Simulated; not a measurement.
**GeNH₂ (doublet): trial inputs and their diagnosis**

2 inputs are run for GeNH₂ (doublet) as typed; the log has to tell whether the result can be used and what must change.

The runs use an electronic-structure code, Gaussian basis; the settings change from run to run.

20 further runs of the same task are left out: 7 that didn't finish, 13 set aside as unsound or not needed.

## (1) The system

The geometry is a PBE0/def2-TZVP stationary point (not a proven minimum). No spin-orbit coupling is included. The filled d shell of Ge may be among the frozen orbitals whatever the setting's name suggests; the logs give the count.

4 atoms, charge 0, spin multiplicity 2.

Atoms are counted from 1 here; the program's logs count them from 0.

Bond lengths: Ge1–N2 1.732 Å, Ge1–H3 1.532 Å, Ge1–H4 1.532 Å. Angles: N2–Ge1–H3 122.5°, N2–Ge1–H4 122.5°, H3–Ge1–H4 115.0°.

## (2) Attempt 1

The input, in.yaml:

```yaml
crystal:
  periodic: [false, false, false]
  atoms:
    - {symbol: Ge, position_ang: [0.000000, 0.000000, 0.254906]}
    - {symbol: N, position_ang: [0.000000, 0.000000, -1.477093]}
    - {symbol: H, position_ang: [0.000000, 1.292510, 1.077857]}
    - {symbol: H, position_ang: [0.000000, -1.292509, 1.077857]}
basis:
  gaussian: {orbitals: def2-mTZVP}
correlation: {method: sc_nevpt2, electrons: outside_noble_gas, active_space: {window: {electrons: 3, orbitals: 3}}}
magnetization: {spin_polarized: true, initial_magnetization: 1}
```

Command:

```bash
$ dft run in.yaml --threads 1 --pin off --events-out ev --progress --plain --max-ram 2393MiB
```

The program printed:

```text
Error: invalid value for `correlation.active_space`: it starts from restricted Hartree–Fock orbitals; set hamiltonian.xc: hf without magnetization.spin_polarized
```

Run time: 0.03 s. Hardware: 1 thread of Arm Neoverse V2, shared host.

What is wrong: The run was refused. An active space is asked on unrestricted orbitals. Fix: drop spin_polarized: true.

## (3) Attempt 2

The input, in.yaml:

```yaml
crystal:
  periodic: [false, false, false]
  atoms:
    - {symbol: Ge, position_ang: [0.000000, 0.000000, 0.254906]}
    - {symbol: N, position_ang: [0.000000, 0.000000, -1.477093]}
    - {symbol: H, position_ang: [0.000000, 1.292510, 1.077857]}
    - {symbol: H, position_ang: [0.000000, -1.292509, 1.077857]}
basis:
  gaussian: {orbitals: cc-pVDZ}
magnetization: {spin_polarized: true, initial_magnetization: 9}
hamiltonian: {xc: hf}
output: {orbitals: {seedname: orbitals}}
```

Launched as before.

The program printed:

```text
Functional definition: HF
  name "HF"
  cite "Fock, Z. Phys. 61, 126 (1930) doi:10.1007/BF01340294"
  parent pbe
  exchange = exact_x
  correlation = 0
550 factors; integrals over basis functions are off by at most 1.1e-3 eV
mean field evaluation 1: about -57956.9600 eV, gradient 1.3e1 eV
mean field evaluation 2: about -57956.9741 eV, gradient 1.3e1 eV
mean field evaluation 4: about -57958.8454 eV, gradient 1.7e0 eV
mean field evaluation 8: about -57958.8992 eV, gradient 3.0e-4 eV
a density is far from that of the atoms, so the factors are made again for it
580 factors; integrals over basis functions are off by at most 9.2e-4 eV
mean field evaluation 16: about -57958.8993 eV, gradient 2.3e-5 eV
mean field -57958.89932208 eV, -2129.9502641333 hartree, gradient 2.3e-5 eV, S^2 24.756334; 0 other end points of the search recorded, 0 dependent functions left out
reference -57958.89932208 eV, -2129.9502641333 hartree; 25, 16 occupied and 26, 35 virtual orbitals, 580 factors
Total energy: -57958.89932208 eV, -2129.9502641333 hartree
```

It took 0.84 s on 1 thread of Arm Neoverse V2, shared host.

What is wrong: The run converged, which proves nothing about the input. Far too many unpaired electrons are asked for. Its energy belongs to the state of multiplicity 10, not to the doublet that was meant. Cure: set initial_magnetization to that of the wanted state.

## (4) Summary

| attempt | level | ended | cause | time |
| --- | --- | --- | --- | --- |
| 1 | NEVPT2(3,3)/def2-mTZVP | refused | an active space is asked on unrestricted orbitals | 0.03 s |
| 2 | HF/cc-pVDZ | converged | far too many unpaired electrons are asked for | 0.84 s |

1 refused, 1 converged. The input that converges on a wrong geometry or spin is the dangerous one: no error points at it, so geometry and ⟨S²⟩ have to be checked.
